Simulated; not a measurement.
# CH3Al2I: a spread of methods and bases

Aim: run CH3Al2I under a spread of inputs, and see what each costs and gives.

Program: an electronic-structure code, Gaussian basis. Level of theory: the settings change from run to run. These are calculated values, not measurements.

## (1) The molecule

The structure was relaxed beforehand with PBE0-D4 in a triple-zeta def2 set. I takes a core potential in def2 sets; no spin-orbit term is included.

SMILES `[I][Al]1[CH2][AlH]1`, 7 atoms, charge 0, spin multiplicity 1.

Atoms are counted from 1 here; the program's logs count them from 0.

Bond lengths: I1–Al2 2.485 Å, Al2–C3 1.960 Å, Al2–Al4 2.434 Å, C3–Al4 1.957 Å, C3–H5 1.090 Å, C3–H6 1.123 Å, Al4–H7 1.590 Å. Angles: I1–Al2–C3 133.9°, I1–Al2–Al4 171.0°, C3–Al2–Al4 51.5°, Al2–C3–Al4 76.8°, Al2–C3–H5 139.1°, Al2–C3–H6 88.4°, Al4–C3–H5 134.3°, Al4–C3–H6 97.0°, H5–C3–H6 108.3°, Al2–Al4–C3 51.6°, Al2–Al4–H7 162.1°, C3–Al4–H7 138.0°.

## (2) PBE-QIDH/ANO-RCC-VTZP

Set apart from the defaults: charge +1, multiplicity 2, atoms shaken by 0.03 Å, relativity set to scalar, high accuracy.

in.yaml reads:

```yaml
crystal:
  periodic: [false, false, false]
  atoms:
    - {symbol: I, position_ang: [-2.307844, -2.541520, 1.388935]}
    - {symbol: Al, position_ang: [-0.693395, -1.032749, 0.129755]}
    - {symbol: C, position_ang: [0.250318, 0.514416, 0.504580]}
    - {symbol: Al, position_ang: [0.548774, 0.377802, -1.397231]}
    - {symbol: H, position_ang: [0.289073, 1.423239, 1.230155]}
    - {symbol: H, position_ang: [1.189097, -0.128108, 0.798844]}
    - {symbol: H, position_ang: [0.847562, 1.426539, -2.642228]}
basis:
  gaussian: {orbitals: ANO-RCC-VTZP}
total_charge: 1
magnetization: {spin_polarized: true, initial_magnetization: 1}
hamiltonian: {xc: {name: PBE-QIDH}, pseudopotentials: {relativity: scalar}}
accuracy: high
```

Command:

```bash
$ dft run in.yaml --threads 2 --pin off --events-out ev --progress --plain --max-ram 4352MiB
```

Output:

```text
Functional definition: PBE-QIDH
  name "PBE-QIDH"
  cite "Brémond, Sancho-García, Pérez-Jiménez & Adamo, J. Chem. Phys. 141, 031101 (2014) doi:10.1063/1.4890314"
  cite "Perdew, Burke & Ernzerhof, Phys. Rev. Lett. 77, 3865 (1996) doi:10.1103/PhysRevLett.77.3865"
  parameter a = 3^(-1/3)
  parameter c = 1/3
  exchange = (1 - a)*pbe_x + a*exact_x
  correlation = (1 - c)*pbe_c + c*(mp2_os + mp2_ss)
3704 factors; integrals over basis functions are off by at most 5.1e-9 eV
mean field evaluation 1: about -207868.0750 eV, gradient 3.9e1 eV
mean field evaluation 2: about -207868.1916 eV, gradient 3.9e1 eV
mean field evaluation 4: about -207875.9807 eV, gradient 4.0e0 eV
mean field evaluation 8: about -207876.1432 eV, gradient 6.0e-1 eV
mean field evaluation 16: about -207876.1519 eV, gradient 9.7e-3 eV
mean field evaluation 32: about -207876.1519 eV, gradient 3.3e-6 eV
mean field -207876.15186230 eV, -7639.3076774229 hartree, gradient 7.0e-8 eV, S^2 0.756704; 0 other end points of the search recorded, 0 dependent functions left out
29 core orbitals not correlated: weight in the atoms' cores, before any rotation towards them, 1.000 or more for the frozen orbitals, at most 0.000 for the correlated occupied ones
reference -207876.15186451 eV, -7639.3076775042 hartree; 15, 14 occupied and 164, 165 virtual orbitals, 3704 factors
second order -27.00623331 eV of doubles, -0.00000000 eV of singles
Total energy: -207885.15394228 eV, -7639.6384977605 hartree
Relativity: scalar
```

Wall time 2.9 min (2 threads of Arm Neoverse V1, shared host); peak memory 1.9 GiB.

⟨S²⟩ 0.757.

## (3) revPBE/ANO-RCC-VTZP

This run has coordinates scaled by 0.96, D3(BJ) with three-body dispersion.

in.yaml reads:

```yaml
crystal:
  periodic: [false, false, false]
  atoms:
    - {symbol: I, position_ang: [-2.176297, -2.447798, 1.301111]}
    - {symbol: Al, position_ang: [-0.700948, -1.030128, 0.075119]}
    - {symbol: C, position_ang: [0.285398, 0.512128, 0.508319]}
    - {symbol: Al, position_ang: [0.464883, 0.399853, -1.358881]}
    - {symbol: H, position_ang: [0.258240, 1.302505, 1.193961]}
    - {symbol: H, position_ang: [1.117108, -0.126304, 0.759834]}
    - {symbol: H, position_ang: [0.810464, 1.324559, -2.523334]}
basis:
  gaussian: {orbitals: ANO-RCC-VTZP}
hamiltonian: {xc: {name: revPBE}, dispersion: d3bjatm}
output: {forces: true}
```

Same command.

Output, shortened:

```text
Functional definition: revPBE
  name "revPBE"
  cite "Zhang & Yang, Phys. Rev. Lett. 80, 890 (1998) doi:10.1103/PhysRevLett.80.890"
  cite "Perdew, Burke & Ernzerhof, Phys. Rev. Lett. 77, 3865 (1996) doi:10.1103/PhysRevLett.77.3865"
[...]
1704 factors; their error is unknown
[...]
mean field -207923.86975697 eV, -7641.0612777077 hartree, gradient 2.2e-5 eV, S^2 0.000000; 0 other end points of the search recorded, 0 dependent functions left out
[...]
reference -207923.86984192 eV, -7641.0612808298 hartree; 44, 44 occupied and 164, 164 virtual orbitals, 1704 factors
Total energy: -207924.23887067 eV, -7641.0748423861 hartree
Relativity: scalar
Atom 0 at    -2.176297    -2.447798     1.301111 Å, force    -0.928107    -0.885363     0.777541 eV/Å
Atom 1 at    -0.700948    -1.030128     0.075119 Å, force    -0.300849    -0.894781    -0.566188 eV/Å
Atom 2 at     0.285398     0.512128     0.508319 Å, force    -0.525181     0.855154     0.198796 eV/Å
Atom 3 at     0.464883     0.399853    -1.358881 Å, force     0.333167    -0.227701    -1.248082 eV/Å
Atom 4 at     0.258240     1.302505     1.193961 Å, force    -0.047474     1.418233     1.225080 eV/Å
Atom 5 at     1.117108    -0.126304     0.759834 Å, force     1.226711    -0.958237     0.429651 eV/Å
Atom 6 at     0.810464     1.324559    -2.523334 Å, force     0.241734     0.692695    -0.816797 eV/Å
Dipole moment:     0.188735     0.189688    -0.015818 e Å
```

Wall time 12 s (2 threads of Arm Neoverse V1, shared host); peak memory 0.43 GiB.

Largest force 1.875 eV/Å, dipole 1.29 D.

## (4) wB97/def2-SVPD

Set apart from the defaults: high accuracy.

in.yaml reads:

```yaml
crystal:
  periodic: [false, false, false]
  atoms:
    - {symbol: I, position_ang: [-2.266976, -2.549789, 1.355324]}
    - {symbol: Al, position_ang: [-0.730155, -1.073050, 0.078249]}
    - {symbol: C, position_ang: [0.297290, 0.533467, 0.529499]}
    - {symbol: Al, position_ang: [0.484253, 0.416514, -1.415501]}
    - {symbol: H, position_ang: [0.269000, 1.356776, 1.243709]}
    - {symbol: H, position_ang: [1.163654, -0.131566, 0.791493]}
    - {symbol: H, position_ang: [0.844233, 1.379749, -2.628473]}
basis:
  gaussian: {orbitals: def2-SVPD}
hamiltonian: {xc: {name: wB97}}
accuracy: high
output: {forces: true}
```

Same command.

Output, shortened:

```text
Functional definition: wB97
  name "wB97"
  cite "Chai & Head-Gordon, J. Chem. Phys. 128, 084106 (2008) doi:10.1063/1.2834918"
  cite "Becke, J. Chem. Phys. 107, 8554 (1997) doi:10.1063/1.475007"
[...]
  # The coefficients of nought are those of the uniform gas.
[...]
      + integral(e_c_pw_opposite_spin*poly(b97_u_opposite, 1, cos1, cos2, cos3, cos4))
2538 factors; integrals over basis functions are off by at most 3.9e-9 eV
886 factors; integrals over basis functions are off by at most 1.7e-9 eV
[...]
mean field -22375.94885403 eV, -822.3009534226 hartree, gradient 6.6e-8 eV, S^2 0.000000; 0 other end points of the search recorded, 0 dependent functions left out
[...]
reference -22375.94885245 eV, -822.3009533645 hartree; 30, 30 occupied and 97, 97 virtual orbitals, 2538 factors
Total energy: -22375.94885245 eV, -822.3009533645 hartree
Atom 0 at    -2.266976    -2.549789     1.355324 Å, force     0.058503     0.027434    -0.043333 eV/Å
Atom 1 at    -0.730155    -1.073050     0.078249 Å, force     0.040836     0.102103    -0.146063 eV/Å
Atom 2 at     0.297290     0.533467     0.529499 Å, force    -0.036018    -0.151106    -0.156869 eV/Å
Atom 3 at     0.484253     0.416514    -1.415501 Å, force    -0.182541    -0.045195    -0.011423 eV/Å
Atom 4 at     0.269000     1.356776     1.243709 Å, force    -0.024061     0.247185     0.231157 eV/Å
Atom 5 at     1.163654    -0.131566     0.791493 Å, force     0.122609    -0.059847     0.040280 eV/Å
Atom 6 at     0.844233     1.379749    -2.628473 Å, force     0.020672    -0.120573     0.086251 eV/Å
Dipole moment:     0.260035     0.219117    -0.134862 e Å
```

Run time: 37 s. Hardware: 2 threads of Arm Neoverse V1, shared host; peak memory 0.82 GiB.

Largest force 0.339 eV/Å, dipole 1.76 D.

## (5) B3LYP/def2-mTZVPP

Options: finite nuclei, D4 dispersion, high accuracy.

in.yaml: that of step 4 with these lines changed.

```diff
@@ -11,5 +11,4 @@
 basis:
-  gaussian: {orbitals: def2-SVPD}
-hamiltonian: {xc: {name: wB97}}
+  gaussian: {orbitals: def2-mTZVPP, nuclear_model: gaussian}
+hamiltonian: {xc: {name: B3LYP}, dispersion: d4}
 accuracy: high
-output: {forces: true}
```

The command is unchanged.

Output, shortened:

```text
Functional definition: B3LYP
  name "B3LYP"
  cite "Stephens, Devlin, Chabalowski & Frisch, J. Phys. Chem. 98, 11623 (1994) doi:10.1021/j100096a001"
  cite "Becke, Phys. Rev. A 38, 3098 (1988) doi:10.1103/PhysRevA.38.3098"
  cite "Lee, Yang & Parr, Phys. Rev. B 37, 785 (1988) doi:10.1103/PhysRevB.37.785"
  cite "Vosko, Wilk & Nusair, Can. J. Phys. 58, 1200 (1980) doi:10.1139/p80-159"
[...]
2251 factors; integrals over basis functions are off by at most 1.8e-8 eV
[...]
mean field -22382.50579751 eV, -822.5419166513 hartree, gradient 7.8e-8 eV, S^2 0.000000; 0 other end points of the search recorded, 0 dependent functions left out
reference -22382.50583750 eV, -822.5419181209 hartree; 30, 30 occupied and 84, 84 virtual orbitals, 2251 factors
Total energy: -22382.77799752 eV, -822.5519198170 hartree
```

Run time: 6.5 s. Hardware: 2 threads of Arm Neoverse V1, shared host; peak memory 0.46 GiB.

## (6) PBE0-DH/def2-TZVPD

This run has atoms shaken by 0.15 Å.

in.yaml reads:

```yaml
crystal:
  periodic: [false, false, false]
  atoms:
    - {symbol: I, position_ang: [-2.041728, -2.355417, 1.378033]}
    - {symbol: Al, position_ang: [-0.754259, -1.177537, -0.083180]}
    - {symbol: C, position_ang: [0.185240, 0.274506, 0.738949]}
    - {symbol: Al, position_ang: [0.427772, 0.305540, -1.631942]}
    - {symbol: H, position_ang: [0.235074, 1.346177, 0.934193]}
    - {symbol: H, position_ang: [1.356314, -0.124812, 0.916787]}
    - {symbol: H, position_ang: [0.868209, 1.566571, -2.662446]}
basis:
  gaussian: {orbitals: def2-TZVPD}
hamiltonian: {xc: {name: PBE0-DH}}
output: {forces: true}
```

The command is unchanged.

Output, shortened:

```text
Functional definition: PBE0-DH
  name "PBE0-DH"
  cite "Brémond & Adamo, J. Chem. Phys. 135, 024106 (2011) doi:10.1063/1.3604569"
  cite "Perdew, Burke & Ernzerhof, Phys. Rev. Lett. 77, 3865 (1996) doi:10.1103/PhysRevLett.77.3865"
[...]
1530 factors; integrals over basis functions are off by at most 8.9e-4 eV
[...]
mean field -22366.96166533 eV, -821.9706803298 hartree, gradient 7.3e-6 eV, S^2 0.000000; 0 other end points of the search recorded, 0 dependent functions left out
15 core orbitals not correlated: weight in the atoms' cores, before any rotation towards them, 1.000 or more for the frozen orbitals, at most 0.000 for the correlated occupied ones
reference -22366.96169301 eV, -821.9706813471 hartree; 15, 15 occupied and 179, 179 virtual orbitals, 1530 factors
second order -26.84262241 eV of doubles, -0.00000000 eV of singles
[...]
Total energy: -22370.31702082 eV, -822.0939873695 hartree
Atom 0 at    -2.041728    -2.355417     1.378033 Å, force    -1.895798    -1.963592     1.611696 eV/Å
Atom 1 at    -0.754259    -1.177537    -0.083180 Å, force     1.586154     1.811283    -1.119034 eV/Å
Atom 2 at     0.185240     0.274506     0.738949 Å, force     3.713241    -0.110762    -2.487974 eV/Å
Atom 3 at     0.427772     0.305540    -1.631942 Å, force     0.014251     0.766666     1.175244 eV/Å
Atom 4 at     0.235074     1.346177     0.934193 Å, force    -0.409851    -0.210889     0.552914 eV/Å
Atom 5 at     1.356314    -0.124812     0.916787 Å, force    -2.743184     0.717918    -0.355860 eV/Å
Atom 6 at     0.868209     1.566571    -2.662446 Å, force    -0.264813    -1.010624     0.623014 eV/Å
Dipole moment:     0.191944     0.061270    -0.353925 e Å
```

Run time: 29 s. Hardware: 2 threads of Arm Neoverse V1, shared host; peak memory 0.72 GiB.

Largest force 4.471 eV/Å, dipole 1.96 D.

## (7) B2GP-PLYP/def2-TZVPP

Options: atoms shaken by 0.03 Å.

in.yaml reads:

```yaml
crystal:
  periodic: [false, false, false]
  atoms:
    - {symbol: I, position_ang: [-2.231711, -2.556484, 1.337885]}
    - {symbol: Al, position_ang: [-0.761483, -1.053651, 0.111625]}
    - {symbol: C, position_ang: [0.316329, 0.533597, 0.530454]}
    - {symbol: Al, position_ang: [0.469871, 0.426346, -1.463914]}
    - {symbol: H, position_ang: [0.285667, 1.339431, 1.247031]}
    - {symbol: H, position_ang: [1.154731, -0.109002, 0.806561]}
    - {symbol: H, position_ang: [0.882080, 1.371150, -2.614830]}
basis:
  gaussian: {orbitals: def2-TZVPP}
hamiltonian: {xc: {name: B2GP-PLYP}}
output: {forces: true}
```

The command is unchanged.

Output, shortened:

```text
Functional definition: B2GP-PLYP
  name "B2GP-PLYP"
  cite "Karton, Tarnopolsky, Lamère, Schatz & Martin, J. Phys. Chem. A 112, 12868 (2008) doi:10.1021/jp801805p"
  cite "Becke, Phys. Rev. A 38, 3098 (1988) doi:10.1103/PhysRevA.38.3098"
  cite "Lee, Yang & Parr, Phys. Rev. B 37, 785 (1988) doi:10.1103/PhysRevB.37.785"
[...]
1404 factors; integrals over basis functions are off by at most 1.0e-3 eV
[...]
mean field -22357.00551434 eV, -821.6047985295 hartree, gradient 1.7e-6 eV, S^2 0.000000; 0 other end points of the search recorded, 0 dependent functions left out
15 core orbitals not correlated: weight in the atoms' cores, before any rotation towards them, 1.000 or more for the frozen orbitals, at most 0.000 for the correlated occupied ones
reference -22357.00564330 eV, -821.6048032684 hartree; 15, 15 occupied and 177, 177 virtual orbitals, 1404 factors
second order -25.05265284 eV of doubles, -0.00000000 eV of singles
[...]
Total energy: -22366.02459832 eV, -821.9362437523 hartree
Atom 0 at    -2.231711    -2.556484     1.337885 Å, force    -0.329422    -0.321767     0.277183 eV/Å
Atom 1 at    -0.761483    -1.053651     0.111625 Å, force     0.498499     0.564314    -0.540226 eV/Å
Atom 2 at     0.316329     0.533597     0.530454 Å, force    -0.541657     0.134548    -0.559009 eV/Å
Atom 3 at     0.469871     0.426346    -1.463914 Å, force    -0.270950    -0.484676     1.006009 eV/Å
Atom 4 at     0.285667     1.339431     1.247031 Å, force    -0.053955     0.276335     0.099876 eV/Å
Atom 5 at     1.154731    -0.109002     0.806561 Å, force     0.600880    -0.462924     0.081344 eV/Å
Atom 6 at     0.882080     1.371150    -2.614830 Å, force     0.096606     0.294169    -0.365176 eV/Å
Dipole moment:     0.184616     0.190779    -0.116807 e Å
```

It took 21 s on 2 threads of Arm Neoverse V1, shared host; peak memory 0.68 GiB.

Largest force 1.149 eV/Å, dipole 1.39 D.

## (8) PBEsol/def2-SVP

Set apart from the defaults: D3(BJ) with three-body dispersion.

in.yaml reads:

```yaml
crystal:
  periodic: [false, false, false]
  atoms:
    - {symbol: I, position_ang: [-2.266976, -2.549789, 1.355324]}
    - {symbol: Al, position_ang: [-0.730155, -1.073050, 0.078249]}
    - {symbol: C, position_ang: [0.297290, 0.533467, 0.529499]}
    - {symbol: Al, position_ang: [0.484253, 0.416514, -1.415501]}
    - {symbol: H, position_ang: [0.269000, 1.356776, 1.243709]}
    - {symbol: H, position_ang: [1.163654, -0.131566, 0.791493]}
    - {symbol: H, position_ang: [0.844233, 1.379749, -2.628473]}
basis:
  gaussian: {orbitals: def2-SVP}
hamiltonian: {xc: {name: PBEsol}, dispersion: d3bjatm}
output: {forces: true}
```

Same command.

Output, shortened:

```text
Functional definition: PBEsol
  name "PBEsol"
  cite "Perdew et al., Phys. Rev. Lett. 100, 136406 (2008) doi:10.1103/PhysRevLett.100.136406"
  cite "Perdew, Burke & Ernzerhof, Phys. Rev. Lett. 77, 3865 (1996) doi:10.1103/PhysRevLett.77.3865"
  parent pbesol
[...]
1034 factors; their error is unknown
[...]
mean field -22327.44766654 eV, -820.5185676578 hartree, gradient 1.7e-5 eV, S^2 0.000000; 0 other end points of the search recorded, 0 dependent functions left out
[...]
reference -22327.44770570 eV, -820.5185690970 hartree; 30, 30 occupied and 61, 61 virtual orbitals, 1034 factors
Total energy: -22327.53195563 eV, -820.5216652247 hartree
Atom 0 at    -2.266976    -2.549789     1.355324 Å, force    -0.057880    -0.042134     0.050547 eV/Å
Atom 1 at    -0.730155    -1.073050     0.078249 Å, force    -0.076917    -0.199724    -0.020696 eV/Å
Atom 2 at     0.297290     0.533467     0.529499 Å, force    -0.289484    -0.047608    -0.307160 eV/Å
Atom 3 at     0.484253     0.416514    -1.415501 Å, force     0.067381    -0.126565    -0.083924 eV/Å
Atom 4 at     0.269000     1.356776     1.243709 Å, force    -0.007428     0.556440     0.464180 eV/Å
Atom 5 at     1.163654    -0.131566     0.791493 Å, force     0.330949    -0.315762     0.079289 eV/Å
Atom 6 at     0.844233     1.379749    -2.628473 Å, force     0.033379     0.175353    -0.182236 eV/Å
Dipole moment:     0.236804     0.249380    -0.070455 e Å
```

Wall time 1.6 s (2 threads of Arm Neoverse V1, shared host).

Largest force 0.725 eV/Å, dipole 1.69 D.

## (9) PBE/def2-SVP

Set apart from the defaults: atoms shaken by 0.03 Å, finite nuclei, D3(BJ) with three-body dispersion.

in.yaml reads:

```yaml
crystal:
  periodic: [false, false, false]
  atoms:
    - {symbol: I, position_ang: [-2.275110, -2.529961, 1.360804]}
    - {symbol: Al, position_ang: [-0.733561, -1.065737, 0.029186]}
    - {symbol: C, position_ang: [0.298713, 0.503176, 0.514795]}
    - {symbol: Al, position_ang: [0.484644, 0.435999, -1.412498]}
    - {symbol: H, position_ang: [0.265438, 1.374115, 1.224341]}
    - {symbol: H, position_ang: [1.189316, -0.151535, 0.743991]}
    - {symbol: H, position_ang: [0.907178, 1.370875, -2.622014]}
basis:
  gaussian: {orbitals: def2-SVP, nuclear_model: gaussian}
hamiltonian: {xc: {name: PBE}, dispersion: d3bjatm}
output: {forces: true}
```

The command is unchanged.

Output, shortened:

```text
Functional definition: PBE
  name "PBE"
  cite "Perdew, Burke & Ernzerhof, Phys. Rev. Lett. 77, 3865 (1996) doi:10.1103/PhysRevLett.77.3865"
  parent pbe
[...]
1034 factors; their error is unknown
[...]
mean field -22366.26717345 eV, -821.9451582240 hartree, gradient 1.9e-5 eV, S^2 0.000000; 0 other end points of the search recorded, 0 dependent functions left out
[...]
reference -22366.26721262 eV, -821.9451596635 hartree; 30, 30 occupied and 61, 61 virtual orbitals, 1034 factors
Total energy: -22366.42511558 eV, -821.9509624901 hartree
Atom 0 at    -2.275110    -2.529961     1.360804 Å, force    -0.018231    -0.005749    -0.012384 eV/Å
Atom 1 at    -0.733561    -1.065737     0.029186 Å, force    -0.420372    -0.653412     0.128880 eV/Å
Atom 2 at     0.298713     0.503176     0.514795 Å, force    -0.046379     1.079978     0.720998 eV/Å
Atom 3 at     0.484644     0.435999    -1.412498 Å, force     0.205864    -0.067435    -0.595669 eV/Å
Atom 4 at     0.265438     1.374115     1.224341 Å, force     0.095132    -0.442160    -0.176847 eV/Å
Atom 5 at     1.189316    -0.151535     0.743991 Å, force     0.149973    -0.107452     0.115912 eV/Å
Atom 6 at     0.907178     1.370875    -2.622014 Å, force     0.034013     0.196230    -0.180889 eV/Å
Dipole moment:     0.253432     0.286214    -0.107403 e Å
```

It took 1.6 s on 2 threads of Arm Neoverse V1, shared host.

Largest force 1.299 eV/Å, dipole 1.91 D.

## (10) The runs in one table

```csv
level,charge,multiplicity,geometry,functions,energy (eV),time
PBE-QIDH/ANO-RCC-VTZP,1,2,shaken,208,-207885.154,2.9 min
revPBE/ANO-RCC-VTZP,0,1,scaled,208,-207924.239,12 s
wB97/def2-SVPD,0,1,relaxed,127,-22375.949,37 s
B3LYP/def2-mTZVPP,0,1,relaxed,114,-22382.778,6.5 s
PBE0-DH/def2-TZVPD,0,1,shaken,209,-22370.317,29 s
B2GP-PLYP/def2-TZVPP,0,1,shaken,207,-22366.025,21 s
PBEsol/def2-SVP,0,1,relaxed,91,-22327.532,1.6 s
PBE/def2-SVP,0,1,shaken,91,-22366.425,1.6 s
```

## (11) What came out

```
                                         quantity                           value
                                             runs                               8
                                         quickest          PBEsol/def2-SVP, 1.6 s
                                          slowest  PBE-QIDH/ANO-RCC-VTZP, 2.9 min
spread of total energies, same state and geometry                         55.2 eV
                  dipole, same state and geometry                  1.69 to 1.76 D
```

**Reading.** PBE-QIDH/ANO-RCC-VTZP took 110 times as long as PBEsol/def2-SVP. The jobs differ in tasks and options as well as level. At the PBE0-D4/def2-TZVP geometry and in the same state, runs without warnings or point charges leave forces up to 0.72 eV/Å (PBEsol/def2-SVP), against 4.5 eV/Å where the atoms were moved.
